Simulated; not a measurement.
# CH6FNOSi: single points with varied inputs, part 2 of 2

Gaussian basis; the settings change from run to run. The steps go on from the part before.

**9. RPBE/aug-cc-pVTZ**

Set apart from the defaults: a grid of angular degree 11, a point charge of 0.50 e beside it, D4 dispersion.

File in.yaml:

```yaml
crystal:
  periodic: [false, false, false]
  atoms:
    - {symbol: N, position_ang: [-0.240407, 1.442925, -0.209178]}
    - {symbol: C, position_ang: [-0.279121, 0.036846, -0.552188]}
    - {symbol: O, position_ang: [0.619159, -0.231255, -1.608487]}
    - {symbol: Si, position_ang: [0.200955, -1.096893, 0.888227]}
    - {symbol: F, position_ang: [1.424345, -0.383878, 1.646941]}
    - {symbol: H, position_ang: [0.504117, 1.672759, 0.437407]}
    - {symbol: H, position_ang: [-1.119213, 1.780002, 0.156856]}
    - {symbol: H, position_ang: [-1.314728, -0.182576, -0.858388]}
    - {symbol: H, position_ang: [0.561200, 0.523214, -2.207369]}
    - {symbol: H, position_ang: [0.638883, -2.450691, 0.475934]}
    - {symbol: H, position_ang: [-0.929790, -1.167453, 1.850844]}
basis:
  gaussian: {orbitals: aug-cc-pVTZ, final_grid: {core_spheres: 5, valence_spheres: 4, degree: 11}, point_charges: [{charge: 0.50, position_ang: [5.741, -0.092, -0.337]}]}
hamiltonian: {xc: {name: RPBE}, dispersion: d4}
output: {forces: true}
```

The run is started by

```sh
> dft run in.yaml --threads 4 --pin off --events-out ev --progress --plain --max-ram 10444MiB
```

Log:

```text
Functional definition: RPBE
  name "RPBE"
  cite "Hammer, Hansen & Nørskov, Phys. Rev. B 59, 7413 (1999) doi:10.1103/PhysRevB.59.7413"
  cite "Perdew, Burke & Ernzerhof, Phys. Rev. Lett. 77, 3865 (1996) doi:10.1103/PhysRevLett.77.3865"
  parameter kappa = 0.804
  parameter beta = 0.06672455060314922
  exchange = rpbe_x(kappa = kappa, mu = beta*pi^2/3)
  correlation = pbe_c(beta = beta)
1545 factors; their error is unknown
mean field evaluation 1: about -15256.6109 eV, gradient 8.4e1 eV
mean field evaluation 2: about -15173.8911 eV, gradient 1.9e2 eV
mean field evaluation 4: about -15269.1000 eV, gradient 2.2e1 eV
mean field evaluation 8: about -15269.7744 eV, gradient 1.7e-1 eV
mean field -15269.76220092 eV, -561.1534106672 hartree, gradient 9.8e-6 eV, S^2 0.000000; 0 other end points of the search recorded, 0 dependent functions left out
the calculation of the forces begins
reference -15269.76228497 eV, -561.1534137559 hartree; 25, 25 occupied and 347, 347 virtual orbitals, 1545 factors
Total energy: -15270.54863070 eV, -561.1823114284 hartree
Atom 0 at    -0.240407     1.442925    -0.209178 Å, force     0.183612     0.623950    -0.366897 eV/Å
Atom 1 at    -0.279121     0.036846    -0.552188 Å, force    -0.517533    -0.279797     0.326708 eV/Å
Atom 2 at     0.619159    -0.231255    -1.608487 Å, force     0.889182    -0.610301    -0.537684 eV/Å
Atom 3 at     0.200955    -1.096893     0.888227 Å, force    -0.956155    -0.389276    -0.348412 eV/Å
Atom 4 at     1.424345    -0.383878     1.646941 Å, force     1.097000     0.576922     0.589830 eV/Å
Atom 5 at     0.504117     1.672759     0.437407 Å, force     0.075531    -0.039588     0.318628 eV/Å
Atom 6 at    -1.119213     1.780002     0.156856 Å, force    -0.261657    -0.049107     0.218963 eV/Å
Atom 7 at    -1.314728    -0.182576    -0.858388 Å, force    -0.247474     0.112389    -0.044537 eV/Å
Atom 8 at     0.561200     0.523214    -2.207369 Å, force    -0.172805     0.381860    -0.282234 eV/Å
Atom 9 at     0.638883    -2.450691     0.475934 Å, force     0.109371    -0.274850    -0.026078 eV/Å
Atom 10 at    -0.929790    -1.167453     1.850844 Å, force    -0.160153    -0.042847     0.146173 eV/Å
Dipole moment:    -0.529606     0.196115     0.030671 e Å
```

Wall time 4.6 s (4 threads of Intel Xeon at 2.80GHz, shared host); peak memory 1.5 GiB.

Largest force 1.373 eV/Å, dipole 2.72 D.

**10. PBE0-DH/def2-TZVPD**

Set apart from the defaults: atoms shaken by 0.08 Å, high accuracy, the search for lower states set to off.

File in.yaml:

```yaml
crystal:
  periodic: [false, false, false]
  atoms:
    - {symbol: N, position_ang: [-0.193616, 1.406169, -0.239599]}
    - {symbol: C, position_ang: [-0.276790, -0.028783, -0.432654]}
    - {symbol: O, position_ang: [0.671048, -0.320082, -1.636447]}
    - {symbol: Si, position_ang: [0.188097, -1.213086, 0.904334]}
    - {symbol: F, position_ang: [1.408096, -0.344718, 1.717714]}
    - {symbol: H, position_ang: [0.432514, 1.573770, 0.492707]}
    - {symbol: H, position_ang: [-0.952774, 1.754152, 0.150861]}
    - {symbol: H, position_ang: [-1.236467, -0.141383, -0.910312]}
    - {symbol: H, position_ang: [0.562536, 0.369690, -2.153422]}
    - {symbol: H, position_ang: [0.700816, -2.323118, 0.326318]}
    - {symbol: H, position_ang: [-0.966528, -1.045192, 1.849701]}
basis:
  gaussian: {orbitals: def2-TZVPD}
hamiltonian: {xc: {name: PBE0-DH}}
accuracy: high
scf: {lower_state_search: off}
output: {forces: true}
```

Same command.

Log:

```text
Functional definition: PBE0-DH
  name "PBE0-DH"
  cite "Brémond & Adamo, J. Chem. Phys. 135, 024106 (2011) doi:10.1063/1.3604569"
  cite "Perdew, Burke & Ernzerhof, Phys. Rev. Lett. 77, 3865 (1996) doi:10.1103/PhysRevLett.77.3865"
  parameter a = 1/2
  parameter c = 1/8
  exchange = (1 - a)*pbe_x + a*exact_x
  correlation = (1 - c)*pbe_c + c*(mp2_os + mp2_ss)
these checks for a lower state are left out or cut short: starts, cluster_reference, orbital_swaps, neighbouring_geometries, increment
4196 factors; integrals over basis functions are off by at most 3.9e-9 eV
mean field evaluation 1: about -15247.3898 eV, gradient 6.1e1 eV
mean field evaluation 2: about -15247.4460 eV, gradient 6.1e1 eV
mean field evaluation 4: about -15253.7384 eV, gradient 5.8e0 eV
mean field evaluation 8: about -15253.8038 eV, gradient 4.8e-1 eV
mean field evaluation 16: about -15253.8043 eV, gradient 1.7e-4 eV
mean field -15253.80429912 eV, -560.5669685927 hartree, gradient 8.8e-8 eV, S^2 0.000000; 0 other end points of the search recorded, 0 dependent functions left out
9 core orbitals not correlated: weight in the atoms' cores, before any rotation towards them, 1.000 or more for the frozen orbitals, at most 0.000 for the correlated occupied ones
reference -15253.80430186 eV, -560.5669686935 hartree; 16, 16 occupied and 226, 226 virtual orbitals, 4196 factors
second order -32.67770979 eV of doubles, -0.00000000 eV of singles
the calculation of the forces begins
Total energy: -15257.88901559 eV, -560.7170791541 hartree
Atom 0 at    -0.193616     1.406169    -0.239599 Å, force     3.617254    -2.547781    -1.452274 eV/Å
Atom 1 at    -0.276790    -0.028783    -0.432654 Å, force     1.292581     1.230213    -4.257419 eV/Å
Atom 2 at     0.671048    -0.320082    -1.636447 Å, force    -0.412593    -5.277311     6.112175 eV/Å
Atom 3 at     0.188097    -1.213086     0.904334 Å, force     0.523839     5.022663     2.566838 eV/Å
Atom 4 at     1.408096    -0.344718     1.717714 Å, force    -1.589290    -1.587709    -1.093828 eV/Å
Atom 5 at     0.432514     1.573770     0.492707 Å, force     1.955414     0.414835     0.871934 eV/Å
Atom 6 at    -0.952774     1.754152     0.150861 Å, force    -5.117129     1.816719     1.508205 eV/Å
Atom 7 at    -1.236467    -0.141383    -0.910312 Å, force    -0.691125    -0.720427     0.364638 eV/Å
Atom 8 at     0.562536     0.369690    -2.153422 Å, force    -0.806291     5.300829    -3.807671 eV/Å
Atom 9 at     0.700816    -2.323118     0.326318 Å, force     0.891589    -2.758407    -0.704459 eV/Å
Atom 10 at    -0.966528    -1.045192     1.849701 Å, force     0.335751    -0.893623    -0.108140 eV/Å
Dipole moment:    -0.593863    -0.078696     0.191285 e Å
Checks for a lower state left out: starts, cluster_reference, orbital_swaps, neighbouring_geometries, increment
```

Run time: 38 s. Hardware: 4 threads of Intel Xeon at 2.80GHz, shared host; peak memory 1.9 GiB.

Largest force 8.086 eV/Å, dipole 3.02 D.

**11. All runs side by side**

```
              level  charge  multiplicity               geometry  functions  energy (eV)     time
    revPBE0/cc-pVTZ       0             1                 shaken        238   -15260.913    5.5 s
 r2SCANh/def2-mTZVP       0             1                 scaled        121   -15255.412    2.1 s
CCSD(T)/def2-mTZVPP       1             2                relaxed        148   -15232.499  1.9 min
        PBE/pcseg-2      -1             2                relaxed        238   -15258.103    6.5 s
       wPBEh/6-31G*       0             1                 shaken         91   -15253.093   0.95 s
   PBE0/aug-cc-pVTZ       0             1                 shaken        372   -15257.807    7.5 s
      B3LYP/cc-pVDZ       0             1                relaxed        104   -15287.663   0.85 s
   RPBE/aug-cc-pVTZ       0             1  relaxed, point charge        372   -15270.549    4.6 s
 PBE0-DH/def2-TZVPD       0             1                 shaken        251   -15257.889     38 s
```

**12. What came out**

What follows sums up all 2 parts.

| quantity | value |
| --- | --- |
| runs | 9 |
| quickest | B3LYP/cc-pVDZ, 0.85 s |
| slowest | CCSD(T)/def2-mTZVPP, 1.9 min |

**Reading.** The runs differ in state or geometry as well as level, so their energies can't be set against each other. CCSD(T)/def2-mTZVPP took 131 times as long as B3LYP/cc-pVDZ. The jobs differ in tasks and options as well as level.
